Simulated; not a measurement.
# Ba: a listed cell, distorted in several ways, part 2 of 2

Aim: see how energy, forces, stress and gap of Ba answer to random distortions, further strains and shifts, swapped elements, distortions that keep the symmetry, other functionals. Nothing is relaxed unless a step says so.

DFT PBEsol, scalar-relativistic, plane waves, PAW. The steps go on from the part before.

## Step 7: A distortion that keeps the symmetry

What differs from the listed cell: strain xx, yy, zz, yz, xz, xy = -4.9, -1.8, +2.7, +0.0, +0.0, +0.0 %; atoms moved by 0.03 Å root mean square, at most 0.03 Å.

The input, input.yaml:

```yaml
crystal:
  lattice:
    - [3.4157049818, -2.4719774895, 0.0]
    - [3.4157049818, 2.4719774895, 0.0]
    - [0.0, 0.0, 7.38101278]
  atoms:
    - { symbol: Ba, position: [0.7408142677, 0.2591857323, 0.25] }
    - { symbol: Ba, position: [0.2591857323, 0.7408142677, 0.75] }
basis:
  ecutwfc: 420
kpoints:
  mp_grid: { grid: [10, 10, 6] }
hamiltonian:
  xc: pbesol
scf:
  occupations: { method: gaussian, width: 0.1 }
output:
  forces: true
  stress: true
  eigenvalues: true
```

Output (excerpt; [...] marks lines left out):

```text
Warning: RAYON_NUM_THREADS=1 ignored (pool sized by the plan → 1); use --threads N
[...]
Pseudopotentials: kind: paw
Pseudopotential: Ba, paw, valence charge 10, recommended cutoff 420 eV (normal), Ba.paw
Functional definition: PBEsol
[...]
Crystal: 2 atoms, lattice volume = 124.644 Å³
Basis set: ecut = 420 eV, 2435 PW (Γ), exchange–correlation on 60×60×100 points (8 copies of the dense FFT grid, shifted against one another)
Bands: 14, of which v1, the nominal top of the filled ones, is band 10 counted from 1 (9 counted from 0)
Symmetry: 8 space group operations
Space group: Cmcm (ITA 63), of the structure as read, at distance tolerance 5.0e-5 Å
k-points: 124 of 600
[...]
SCF iter   1: F=—  HF=-11725.182602 eV  |F-HF|=—  |Δ(HF+E_count)|=         —  Δρ=1.67e-3  dr2=3.20e-3  ethr=1.77e-3  ⟨swp⟩=6.2  Hψ=11353  notcnv=0
[...]
SCF iter   6: F=-11725.182739 eV  HF=-11725.182739 eV  |F-HF|=1.55e-9  |Δ(HF+E_count)|=   6.47e-8  Δρ=2.12e-6  dr2=8.14e-9  ethr=5.00e-10  ⟨swp⟩=5.4  Hψ=8680  notcnv=0
[...]
SCF converged after 6 iterations
Free energy (F): -11725.182739 eV
[...]
E sigma→0 (E₀):  -11725.176534 eV
Entropy (-TS):   -0.012410 eV (-6.205 meV/atom)
Fermi energy:    5.788933 eV
[...]
--- Forces (eV/Å), atoms counted from 1 ---
  atom   1  Ba     0.00000000    -0.04956884     0.00000000
  atom   2  Ba     0.00000000     0.04956884     0.00000000
[...]
--- Stress (GPa, compression-positive) ---
        0.178244       0.000000       0.000000
        0.000000      -0.462071       0.000000
        0.000000       0.000000      -1.433001
  P = ⅓ Tr σ = -0.5723 GPa (-5.723 kbar)
--- Band table (eV; the first three rows and the last of 124) ---
  k-point 0: bands = ["-23.0409", "-23.0069", "-8.4005", "-8.0602", "-7.9875", "-7.9528", "-7.9357", "-7.9270", "3.0399", "4.8258", "6.4728", "6.8093", "7.3706", "7.4715"]
[...]
```

It took 13 s on 1 thread of an Arm CPU, shared host; peak memory 0.47 GiB.

## Step 8: Random moves and strain, cell strained

The change: strain xx, yy, zz, yz, xz, xy = +1.2, +2.4, +4.0, +1.5, +2.0, +1.0 %; atoms moved by 0.03 Å root mean square, at most 0.03 Å.

The input, input.yaml:

```yaml
crystal:
  lattice:
    - [3.6070218258, -2.5410521739, 0.0343336016]
    - [3.6594237719, 2.615832903, 0.1093373476]
    - [0.1438009036, 0.1071316732, 7.4757775755]
  atoms:
    - { symbol: Ba, position: [0.7507661272, 0.2525219418, 0.2465340969] }
    - { symbol: Ba, position: [0.2492338728, 0.7474780582, 0.7534659031] }
basis:
  ecutwfc: 420
kpoints:
  mp_grid: { grid: [10, 10, 6] }
hamiltonian:
  xc: pbesol
scf:
  occupations: { method: gaussian, width: 0.1 }
output:
  forces: true
  stress: true
  eigenvalues: true
```

Output (excerpt; [...] marks lines left out):

```text
Warning: RAYON_NUM_THREADS=1 ignored (pool sized by the plan → 1); use --threads N
[...]
[... 3 set-up lines as earlier in the session ...]
[...]
Crystal: 2 atoms, lattice volume = 139.971 Å³
Basis set: ecut = 420 eV, 2751 PW (Γ), exchange–correlation on 60×64×100 points (8 copies of the dense FFT grid, shifted against one another)
Bands: 14, of which v1, the nominal top of the filled ones, is band 10 counted from 1 (9 counted from 0)
[... 1 set-up line as earlier in the session ...]
Space group: P-1 (ITA 2), of the structure as read, at distance tolerance 5.2e-5 Å
k-points: 304 of 600
[...]
SCF iter   1: F=—  HF=-11725.105395 eV  |F-HF|=—  |Δ(HF+E_count)|=         —  Δρ=1.45e-3  dr2=2.28e-3  ethr=1.77e-3  ⟨swp⟩=6.4  Hψ=28510  notcnv=0
[...]
SCF iter   6: F=-11725.105858 eV  HF=-11725.105858 eV  |F-HF|=9.80e-10  |Δ(HF+E_count)|=   4.18e-8  Δρ=1.84e-6  dr2=6.91e-9  ethr=5.00e-10  ⟨swp⟩=5.7  Hψ=21599  notcnv=0
[...]
SCF converged after 6 iterations
Free energy (F): -11725.105858 eV
[...]
E sigma→0 (E₀):  -11725.099660 eV
Entropy (-TS):   -0.012395 eV (-6.197 meV/atom)
Fermi energy:    4.974086 eV
[...]
--- Forces (eV/Å), atoms counted from 1 ---
  atom   1  Ba    -0.00444718    -0.00926294     0.04446826
  atom   2  Ba     0.00444718     0.00926294    -0.04446826
[...]
--- Stress (GPa, compression-positive) ---
       -1.062967      -0.190298      -0.064824
       -0.190298      -1.287834      -0.241496
       -0.064824      -0.241496      -1.558950
  P = ⅓ Tr σ = -1.3033 GPa (-13.033 kbar)
--- Band table (eV; the first three rows and the last of 304) ---
  k-point 0: bands = ["-24.0686", "-24.0440", "-9.3627", "-9.1338", "-9.0542", "-9.0400", "-9.0353", "-9.0282", "2.2838", "4.1088", "5.6800", "5.8454", "6.5414", "6.5886"]
[...]
```

Run time: 30 s. Hardware: 1 thread of an Arm CPU, shared host; peak memory 0.72 GiB.

## Step 9: A distortion that keeps the symmetry

The change: strain xx, yy, zz, yz, xz, xy = -6.4, +1.0, -1.7, +0.0, +0.0, +0.0 %; atoms moved by 0.15 Å root mean square, at most 0.15 Å.

The input, input.yaml:

```yaml
crystal:
  lattice:
    - [3.3624748951, -2.5414188772, 0.0]
    - [3.3624748951, 2.5414188772, 0.0]
    - [0.0, 0.0, 7.064794593]
  atoms:
    - { symbol: Ba, position: [0.7169754584, 0.2830245416, 0.25] }
    - { symbol: Ba, position: [0.2830245416, 0.7169754584, 0.75] }
basis:
  ecutwfc: 420
kpoints:
  mp_grid: { grid: [10, 10, 6] }
hamiltonian:
  xc: pbesol
scf:
  occupations: { method: gaussian, width: 0.1 }
output:
  forces: true
  stress: true
  eigenvalues: true
  populations: true
```

Output (excerpt; [...] marks lines left out):

```text
Warning: RAYON_NUM_THREADS=1 ignored (pool sized by the plan → 1); use --threads N
[...]
[... 3 set-up lines as earlier in the session ...]
[...]
Crystal: 2 atoms, lattice volume = 120.744 Å³
Basis set: ecut = 420 eV, 2345 PW (Γ), exchange–correlation on 60×60×96 points (8 copies of the dense FFT grid, shifted against one another)
Bands: 14, of which v1, the nominal top of the filled ones, is band 10 counted from 1 (9 counted from 0)
[... 1 set-up line as earlier in the session ...]
Space group: Cmcm (ITA 63), of the structure as read, at distance tolerance 4.9e-5 Å
k-points: 124 of 600
[...]
SCF iter   1: F=—  HF=-11725.176488 eV  |F-HF|=—  |Δ(HF+E_count)|=         —  Δρ=1.68e-3  dr2=3.33e-3  ethr=1.77e-3  ⟨swp⟩=6.2  Hψ=11284  notcnv=0
[...]
SCF iter   6: F=-11725.176505 eV  HF=-11725.176505 eV  |F-HF|=1.95e-9  |Δ(HF+E_count)|=   6.47e-8  Δρ=2.26e-6  dr2=7.74e-9  ethr=5.00e-10  ⟨swp⟩=5.8  Hψ=8959  notcnv=0
[...]
SCF converged after 6 iterations
Free energy (F): -11725.176505 eV
[...]
E sigma→0 (E₀):  -11725.170083 eV
Entropy (-TS):   -0.012844 eV (-6.422 meV/atom)
Fermi energy:    6.015779 eV
[...]
--- Forces (eV/Å), atoms counted from 1 ---
  atom   1  Ba     0.00000000    -0.19969097     0.00000000
  atom   2  Ba     0.00000000     0.19969097     0.00000000
[...]
--- Stress (GPa, compression-positive) ---
        0.073998       0.000000       0.000000
        0.000000      -0.499548       0.000000
        0.000000       0.000000      -0.614584
  P = ⅓ Tr σ = -0.3467 GPa (-3.467 kbar)
--- Band table (eV; the first three rows and the last of 124) ---
  k-point 0: bands = ["-22.7556", "-22.7053", "-8.1795", "-7.7939", "-7.6549", "-7.6519", "-7.6516", "-7.6369", "3.2702", "5.1224", "6.5440", "7.3373", "7.5711", "7.9555"]
[...]
--- Löwdin populations: 2 sites ---
  site symbol       q [e]
     0     Ba      9.3807
     1     Ba      9.3807
  spilling = 0.061934 (of n_electrons = 20.000000)
```

It took 13 s on 1 thread of an Arm CPU, shared host; peak memory 0.45 GiB.

Per atom:

| atom | Löwdin electrons |
| --- | --- |
| Ba1 | 9.38 |
| Ba2 | 9.38 |

The Löwdin counts miss 1.24 of the 20 electrons, which the atomic orbitals do not span, so they are no charges.

## Step 10: A distortion that keeps the symmetry

Against the listed cell: strain xx, yy, zz, yz, xz, xy = -1.0, -3.8, -4.2, +0.0, +0.0, +0.0 %; atoms moved by 0.15 Å root mean square, at most 0.15 Å.

The input, input.yaml:

```yaml
crystal:
  lattice:
    - [3.5554968153, -2.4214632216, 0.0]
    - [3.5554968153, 2.4214632216, 0.0]
    - [0.0, 0.0, 6.8860500698]
  atoms:
    - { symbol: Ba, position: [0.7765724816, 0.2234275184, 0.25] }
    - { symbol: Ba, position: [0.2234275184, 0.7765724816, 0.75] }
basis:
  ecutwfc: 420
kpoints:
  mp_grid: { grid: [10, 10, 6] }
hamiltonian:
  xc: pbesol
scf:
  occupations: { method: gaussian, width: 0.1 }
output:
  forces: true
  stress: true
  eigenvalues: true
```

Output (excerpt; [...] marks lines left out):

```text
Warning: RAYON_NUM_THREADS=1 ignored (pool sized by the plan → 1); use --threads N
[...]
[... 3 set-up lines as earlier in the session ...]
[...]
Crystal: 2 atoms, lattice volume = 118.571 Å³
Basis set: ecut = 420 eV, 2313 PW (Γ), exchange–correlation on 60×60×96 points (8 copies of the dense FFT grid, shifted against one another)
Bands: 14, of which v1, the nominal top of the filled ones, is band 10 counted from 1 (9 counted from 0)
[... 2 set-up lines as earlier in the session ...]
k-points: 124 of 600
[...]
SCF iter   1: F=—  HF=-11725.194412 eV  |F-HF|=—  |Δ(HF+E_count)|=         —  Δρ=1.77e-3  dr2=3.67e-3  ethr=1.77e-3  ⟨swp⟩=6.2  Hψ=11256  notcnv=0
[...]
SCF iter   6: F=-11725.194504 eV  HF=-11725.194504 eV  |F-HF|=1.60e-9  |Δ(HF+E_count)|=   3.09e-8  Δρ=2.30e-6  dr2=1.05e-8  ethr=5.00e-10  ⟨swp⟩=5.6  Hψ=8722  notcnv=0
[...]
SCF converged after 6 iterations
Free energy (F): -11725.194504 eV
[...]
E sigma→0 (E₀):  -11725.188171 eV
Entropy (-TS):   -0.012666 eV (-6.333 meV/atom)
Fermi energy:    6.160846 eV
[...]
--- Forces (eV/Å), atoms counted from 1 ---
  atom   1  Ba     0.00000000     0.18620343     0.00000000
  atom   2  Ba     0.00000000    -0.18620343     0.00000000
[...]
--- Stress (GPa, compression-positive) ---
       -0.657392       0.000000       0.000000
        0.000000      -0.145836       0.000000
        0.000000       0.000000       0.264450
  P = ⅓ Tr σ = -0.1796 GPa (-1.796 kbar)
--- Band table (eV; the first three rows and the last of 124) ---
  k-point 0: bands = ["-22.5759", "-22.5087", "-8.0683", "-7.6518", "-7.4783", "-7.4640", "-7.4606", "-7.4339", "3.4021", "5.2775", "7.0071", "7.6496", "7.9288", "8.0754"]
[...]
```

It took 11 s on 1 thread of an Arm CPU, shared host; peak memory 0.46 GiB.

## Step 11: Results

The summary covers parts 1 to 2.

```
step                                                case  energy (meV/atom)  pressure (GPa)  largest force (eV/Å)  gap on the mesh (eV)
   2                  a random distortion, cell strained               +0.0            -0.4                  0.07                  0.00
   4  substitution of an element, cell strained: Ba → Be                n/a           -19.1                  0.01                  0.00
   5                     a change within the space group              +77.3            -1.5                  0.02                  0.00
   6        another functional, on a distorted cell: LDA                n/a            -1.4                  0.27                  0.00
   7                a distortion that keeps the symmetry              +14.4            -0.6                  0.05                  0.00
   8              random moves and strain, cell strained              +52.9            -1.3                  0.05                  0.00
   9                a distortion that keeps the symmetry              +17.6            -0.3                  0.20                  0.00
  10                a distortion that keeps the symmetry               +8.6            -0.2                  0.19                  0.00
```

Energies are counted from step 2, with the smearing taken to zero. Other atoms or functionals have another zero of energy (n/a). A gap of 0.00 means none on the mesh at this level.

In words: Among the distorted cells of the listed formula and level the largest force, 0.20 eV/Å, comes in step 9, shared by 2 atoms. The pressure is -0.2 GPa in the smallest cell and -1.5 GPa in the largest; between them shape and moved atoms count too. The distorted cells of the listed formula and level show no gap on the mesh.
